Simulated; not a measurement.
# S vacancy in SiS2, part 3 of 4

Aim: make a S vacancy in a supercell of 48 atoms of SiS2, relax it, in the charges +2, +1, 0, -1, and find its formation energy, moment and surroundings.

DFT PBE, scalar-relativistic, plane waves, PAW.

### Step 5. Charge state +1


input.yaml

```yaml
crystal:
  lattice:
    - [-12.7386097632, 0.0, 0.0]
    - [-6.3693048816, 11.087585254, 0.0]
    - [-6.3693048816, 0.0, -11.1853555564]
  atoms:
    - { symbol: Si, position: [0.8071741642, 0.5039585277, 0.374979597] }
    - { symbol: Si, position: [0.9492394416, -0.0047176572, 0.1147098378] }
    - { symbol: Si, position: [0.3142288241, 0.4988657451, 0.3748928196] }
    - { symbol: Si, position: [0.4336561157, -0.0031245861, 0.1421238063] }
    - { symbol: Si, position: [0.0636130602, 0.4991881265, 0.8750858795] }
    - { symbol: Si, position: [0.5613013673, 0.5010332881, 0.8749469034] }
    - { symbol: Si, position: [0.6932181525, -0.00623134, 0.6284934374] }
    - { symbol: Si, position: [0.1748108879, 0.0171289314, 0.6035512064], spin: 0.5 }
    - { symbol: Si, position: [0.6821537613, 0.5039585277, 0.625020403] }
    - { symbol: Si, position: [0.82171159, -0.00623134, 0.3715065626] }
    - { symbol: Si, position: [0.1891216437, 0.4988657451, 0.6251071804] }
    - { symbol: Si, position: [0.2783620943, 0.0171289314, 0.3964487936], spin: 0.5 }
    - { symbol: Si, position: [0.9362482708, 0.5010332881, 0.1250530966] }
    - { symbol: Si, position: [0.4386989396, 0.4991881265, 0.1249141205] }
    - { symbol: Si, position: [0.5639492795, -0.0047176572, 0.8852901622] }
    - { symbol: Si, position: [0.0757799219, -0.0031245861, 0.8578761937] }
    - { symbol: S, position: [0.5192138319, 0.3947996986, 0.2496334538] }
    - { symbol: S, position: [0.8985146293, 0.8907966719, 0.5] }
    - { symbol: S, position: [0.0131161014, 0.3983222066, 0.2523320964] }
    - { symbol: S, position: [0.6394145424, 0.8934363648, 0.01516849] }
    - { symbol: S, position: [0.1545830325, 0.8934363648, 0.98483151] }
    - { symbol: S, position: [0.2688472858, 0.3947996986, 0.7503665462] }
    - { symbol: S, position: [0.7654481977, 0.3983222066, 0.7476679036] }
    - { symbol: S, position: [0.4779867288, 0.6067916519, 0.7523348077] }
    - { symbol: S, position: [0.6160196614, 0.0960208467, 0.5] }
    - { symbol: S, position: [0.9839589625, 0.6032074353, 0.7497385063] }
    - { symbol: S, position: [0.0666446323, 0.1336124853, 0.5] }
    - { symbol: S, position: [0.7303215365, 0.6067916519, 0.2476651923] }
    - { symbol: S, position: [0.2336974689, 0.6032074353, 0.2502614937] }
    - { symbol: S, position: [0.3584301034, 0.0990290121, 0.0121320088] }
    - { symbol: S, position: [0.8705621121, 0.0990290121, -0.0121320088] }
    - { symbol: S, position: [0.1752980294, 0.102059999, 0.729319582] }
    - { symbol: S, position: [0.2909800897, 0.6023742559, 0.5] }
    - { symbol: S, position: [0.6673918178, 0.0972192601, 0.7563436059] }
    - { symbol: S, position: [0.7822601566, 0.6087848239, 0.5] }
    - { symbol: S, position: [0.4046176114, 0.102059999, 0.270680418] }
    - { symbol: S, position: [0.9237354237, 0.0972192601, 0.2436563941] }
    - { symbol: S, position: [0.0398161011, 0.6032679276, -3.55339e-05] }
    - { symbol: S, position: [0.5397805672, 0.6032679276, 3.55339e-05] }
    - { symbol: S, position: [0.7030515488, 0.4022050236, 0.5] }
    - { symbol: S, position: [0.8479352306, 0.8912407588, 0.242617768] }
    - { symbol: S, position: [0.2126826107, 0.3951904505, 0.5] }
    - { symbol: S, position: [0.3278584832, 0.8961100325, 0.2702922327] }
    - { symbol: S, position: [0.9615334195, 0.3959081843, 8.78227e-05] }
    - { symbol: S, position: [0.4616212422, 0.3959081843, -8.78227e-05] }
    - { symbol: S, position: [0.5905529986, 0.8912407588, 0.757382232] }
    - { symbol: S, position: [0.098150716, 0.8961100325, 0.7297077673] }
  host:
    lattice:
      - [-3.1846524408, 5.543792627, 2.7963388891]
      - [3.1846524408, -5.543792627, 2.7963388891]
      - [3.1846524408, 5.543792627, -2.7963388891]
    atoms:
      - { symbol: Si, position: [0.75, 0.75, 0.0] }
      - { symbol: Si, position: [0.25, 0.25, 0.0] }
      - { symbol: S, position: [0.896028308, 0.8185564713, 0.7145847793] }
      - { symbol: S, position: [0.103971692, 0.1814435287, 0.2854152207] }
      - { symbol: S, position: [0.603971692, 0.3185564713, 0.9225281633] }
      - { symbol: S, position: [0.396028308, 0.6814435287, 0.0774718367] }
total_charge: 1
basis:
  ecutwfc: 420
  xc_grid: 2
kpoints:
  mp_grid: { grid: [2, 2, 2], shift: [0.0, 0.0, 0.0] }
hamiltonian:
  xc: pbe
scf:
  occupations: { method: gaussian, width: 0.01 }
output:
  forces: true
  stress: false
  eigenvalues: true
  populations: true
  charged_corrections:
    defect_position: [0.39270761, 0.89602831, 0.5]
    epsilon: [[2.6353, 0.0, 0.0], [0.0, 2.7116, 0.0], [0.0, 0.0, 6.2898]]
magnetization:
  spin_polarized: true
relax:
  adjacent_minimum: "off"
  f_tol: 0.025
  max_steps: 45
```

Run with:

```console
$ dft run input.yaml --threads 4 --pin off --max-ram 6144MiB --backend cpu --events-out ev --progress --plain --runs-dir out
```

Output:

```text
Warning: RAYON_NUM_THREADS=4 ignored (pool sized by the plan → 4); use --threads N
Engine: dft, x86_64-unknown-linux-gnu
Pseudopotentials: kind: paw
Pseudopotential: Si, paw, valence charge 4, recommended cutoff 420 eV (normal), Si.paw
Pseudopotential: S, paw, valence charge 6, recommended cutoff 420 eV (normal), S.paw
Functional definition: PBE
  parameter kappa = 0.804
  parameter beta = 0.06672455060314922
  exchange = pbe_x(kappa = kappa, mu = beta*pi^2/3)
  correlation = pbe_c(beta = beta)
Crystal: 47 atoms, lattice volume = 1579.824 Å³
Basis set: ecut = 420 eV, 30905 PW (Γ), exchange–correlation on 180×180×180 points (8 copies of the dense FFT grid, shifted against one another)
Bands: 172, of which v1, the nominal top of the filled ones, is band 125 counted from 1 (124 counted from 0)
Symmetry: 2 space group operations
Space group: Cm (ITA 8), of the structure as read, at distance tolerance 1.2e-4 Å
Magnetic group: BNS 8.32 (UNI 39), of the structure as read, at distance tolerance 1.2e-4 Å
k-points: 6 of 8
Non-local potential: Si, projectors of the file, l = 0: 2, l = 1: 2, l = 2: 2
Non-local potential: S, projectors of the file, l = 0: 2, l = 1: 2, l = 2: 2
PAW form: soft (Blöchl's): semilocal exchange-correlation on the pseudo side does not see the compensation charge
PAW one-centre angular grid: Si, 110 points (default); XC on 64 Gauss nodes
PAW one-centre angular grid: S, 110 points (default); XC on 64 Gauss nodes
Starting moments: Σ|m| = 1 μB on 2 of 47 sites
Initial wavefunctions: pseudopotential atomic-orbital guess
Functional: x = pbe(κ = 0.804, μ = 0.2195149727645171), c = pbe(β = 0.06672455060314922)
SCF iter   1: F=—  HF=-38175.401007 eV  |F-HF|=—  |Δ(HF+E_count)|=         —  Δρ=1.83e-2 (↑1.80e-2 ↓1.83e-2)  dr2=2.59e1  dr2_m=4.30e-2  M=0.067 μB ∫|m|=0.305 μB  β_m=0.30  ethr=3.10e-3  ⟨swp⟩=7.2  Hψ=10604  notcnv=0  defer=119
preconditioner: auto → Kerker (q_TF=auto, 2.005 Å⁻¹)  [metal: Δε(μ)=0.002 eV  Ē_g=10.226 eV  σ=0.010 eV  W_gap=0.13  n_scr=192 (ndim 8)  ℏωp=14.7 eV  f_vac=0.131  D(μ)=40.13/eV (n_scr^D=272)]
spin=Collinear: Kerker preconditioning applied to the charge; magnetization (m = ρ↑ − ρ↓) channel mixes plain (no charge-response kernel on spin).
SCF iter   2: F=—  HF=-38171.656868 eV  |F-HF|=—  |Δ(HF+E_count)|=    3.74e0  Δρ=1.33e-2 (↑1.31e-2 ↓1.33e-2)  dr2=1.44e1  dr2_m=2.25e-2  M=0.065 μB ∫|m|=0.245 μB  β_m=0.30  ethr=3.10e-3  ⟨swp⟩=1.0  Hψ=2376  notcnv=0  defer=227
SCF iter   3: F=—  HF=-38167.488729 eV  |F-HF|=—  |Δ(HF+E_count)|=    4.17e0  Δρ=3.28e-3 (↑3.09e-3 ↓3.28e-3)  dr2=8.84e-1  dr2_m=1.07e-2  M=0.092 μB ∫|m|=0.216 μB  β_m=0.30  ethr=3.10e-3  ⟨swp⟩=4.0  Hψ=3281  notcnv=0  defer=227
SCF iter   4: F=—  HF=-38167.486699 eV  |F-HF|=—  |Δ(HF+E_count)|=   2.03e-3  Δρ=2.03e-3 (↑1.88e-3 ↓2.03e-3)  dr2=4.03e-1  dr2_m=5.67e-3  M=0.389 μB ∫|m|=0.418 μB  β_m=0.30  ethr=3.55e-4  ⟨swp⟩=2.0  Hψ=2433  notcnv=0  defer=481
SCF iter   5: F=—  HF=-38167.529689 eV  |F-HF|=—  |Δ(HF+E_count)|=   4.30e-2  Δρ=1.06e-3 (↑9.46e-4 ↓1.06e-3)  dr2=1.27e-1  dr2_m=3.68e-3  M=0.213 μB ∫|m|=0.259 μB  β_m=0.30  ethr=1.62e-4  ⟨swp⟩=2.1  Hψ=1663  notcnv=0  defer=486
SCF iter   6: F=—  HF=-38167.566798 eV  |F-HF|=—  |Δ(HF+E_count)|=   3.71e-2  Δρ=9.44e-4 (↑9.44e-4 ↓9.17e-4)  dr2=5.08e-2  dr2_m=2.04e-3  M=0.308 μB ∫|m|=0.337 μB  β_m=0.30  ethr=5.08e-5  ⟨swp⟩=3.0  Hψ=2578  notcnv=0  defer=486
SCF iter   7: F=—  HF=-38167.617744 eV  |F-HF|=—  |Δ(HF+E_count)|=   5.09e-2  Δρ=4.32e-4 (↑3.67e-4 ↓4.32e-4)  dr2=8.81e-3  dr2_m=1.54e-3  M=0.416 μB ∫|m|=0.435 μB  β_m=0.30  ethr=2.04e-5  ⟨swp⟩=3.2  Hψ=2876  notcnv=0  defer=486
SCF iter   8: F=—  HF=-38167.622916 eV  |F-HF|=—  |Δ(HF+E_count)|=   5.17e-3  Δρ=3.37e-4 (↑3.00e-4 ↓3.37e-4)  dr2=3.58e-3  dr2_m=1.11e-3  M=0.435 μB ∫|m|=0.457 μB  β_m=0.30  ethr=3.54e-6  ⟨swp⟩=2.4  Hψ=2756  notcnv=0  defer=486
SCF iter   9: F=—  HF=-38167.627475 eV  |F-HF|=—  |Δ(HF+E_count)|=   4.56e-3  Δρ=2.61e-4 (↑2.57e-4 ↓2.61e-4)  dr2=1.47e-3  dr2_m=8.64e-4  M=0.460 μB ∫|m|=0.484 μB  β_m=0.30  ethr=1.44e-6  ⟨swp⟩=2.0  Hψ=2796  notcnv=0  defer=486
Mixer restart at iter 9: flushing history
spin-set hold released at iteration 9 (site moments contracting): the magnetisation degrees of freedom join the quasi-Newton model from the next iteration; the mixer history was flushed
SCF iter  10: F=—  HF=-38167.628444 eV  |F-HF|=—  |Δ(HF+E_count)|=   9.69e-4  Δρ=2.20e-4 (↑2.20e-4 ↓2.19e-4)  dr2=1.08e-3  dr2_m=6.32e-4  M=0.486 μB ∫|m|=0.514 μB  β_m=0.52  ethr=5.89e-7  ⟨swp⟩=1.5  Hψ=1794  notcnv=0  defer=486
preconditioner: auto → Resta (q_TF=auto, 2.005 Å⁻¹)  ε∞=3.2  [insulator: Δε(μ)=0.017 eV  Ē_g=9.972 eV  σ=0.010 eV  W_gap=0.56  n_scr=192 (ndim 8)  ℏωp=14.7 eV  f_vac=0.209  D(μ)=37.98/eV (n_scr^D=264)  ε∞_Penn≈3.2]
spin=Collinear: Resta preconditioning applied to the charge; magnetization (m = ρ↑ − ρ↓) channel mixes plain (no charge-response kernel on spin).
SCF iter  11: F=—  HF=-38167.630608 eV  |F-HF|=—  |Δ(HF+E_count)|=   2.16e-3  Δρ=2.66e-4 (↑4.79e-5 ↓2.66e-4)  dr2=6.16e-3  dr2_m=2.44e-4  M=0.500 μB ∫|m|=0.548 μB  β_m=0.22  ethr=4.34e-7  ⟨swp⟩=2.4  Hψ=3138  notcnv=0  defer=486  recentre
SCF iter  12: F=—  HF=-38167.630033 eV  |F-HF|=—  |Δ(HF+E_count)|=   5.75e-4  Δρ=9.87e-5 (↑8.70e-5 ↓9.87e-5)  dr2=5.13e-4  dr2_m=1.05e-4  M=0.500 μB ∫|m|=0.541 μB  β_m=0.46  ethr=4.34e-7  ⟨swp⟩=2.0  Hψ=2651  notcnv=0  defer=486
SCF iter  13: F=—  HF=-38167.630342 eV  |F-HF|=—  |Δ(HF+E_count)|=   3.08e-4  Δρ=4.56e-5 (↑3.68e-5 ↓4.56e-5)  dr2=8.72e-5  dr2_m=1.97e-5  M=0.500 μB ∫|m|=0.558 μB  β_m=0.67  ethr=2.06e-7  ⟨swp⟩=2.2  Hψ=3236  notcnv=0  defer=486
SCF iter  14: F=—  HF=-38167.630368 eV  |F-HF|=—  |Δ(HF+E_count)|=   2.69e-5  Δρ=3.54e-5 (↑1.02e-5 ↓3.54e-5)  dr2=9.97e-5  dr2_m=4.91e-6  M=0.500 μB ∫|m|=0.554 μB  β_m=0.82  ethr=3.50e-8  ⟨swp⟩=2.0  Hψ=3154  notcnv=0  defer=486
SCF iter  15: F=—  HF=-38167.630362 eV  |F-HF|=—  |Δ(HF+E_count)|=   6.87e-6  Δρ=9.20e-6 (↑5.45e-6 ↓9.20e-6)  dr2=1.03e-5  dr2_m=1.57e-7  M=0.500 μB ∫|m|=0.554 μB  β_m=0.74  ethr=6.28e-9  ⟨swp⟩=16.2  Hψ=14858  notcnv=0
SCF iter  16: F=-38167.630359 eV  HF=-38167.630360 eV  |F-HF|=3.65e-7  |Δ(HF+E_count)|=   2.05e-6  Δρ=2.33e-6 (↑2.23e-6 ↓2.33e-6)  dr2=5.83e-7  dr2_m=3.56e-8  M=0.500 μB ∫|m|=0.554 μB  ethr=4.13e-9  ⟨swp⟩=5.9  Hψ=6606  notcnv=0
SCF 1 converged in 16 iterations: F = -38167.630359 eV  dr2 = 5.83e-7
relax step   1: F+E_penalty+E_count = -38167.63035914 eV  Δ(F+E_penalty+E_count) = +0.000e0 eV  max|allowed force component| = 2.967e-1 eV/Å  Δτ_max = 0.0000 Å  (16 SCF iters, dr2 threshold 1.56e-5 eV, accepted)
[... 23 lines left out ...]
relax step   2: F+E_penalty+E_count = -38167.63643736 eV  Δ(F+E_penalty+E_count) = -6.078e-3 eV  max|allowed force component| = 2.081e-1 eV/Å  Δτ_max = 0.0207 Å  (13 SCF iters, dr2 threshold 5.50e-6 eV, accepted)
[... 24 lines left out ...]
relax step   3: F+E_penalty+E_count = -38167.64379510 eV  Δ(F+E_penalty+E_count) = -7.358e-3 eV  max|allowed force component| = 1.080e-1 eV/Å  Δτ_max = 0.0484 Å  (16 SCF iters, dr2 threshold 2.71e-6 eV, accepted)
```

It took 7.1 min on 4 threads of an x86-64 CPU, shared host.

Step by step:

```csv
step,energy from step 1 (eV/cell),largest force component (eV/Å)
1,0.0000,0.2967
2,-0.0061,0.2081
3,-0.0134,0.1080
```

Step 1 is the start. Time ran out after 3 steps; the run had not converged.

The largest move, 0.07 Å, is shared by several atoms, Si8 among them.

[end of part 3 of 4]
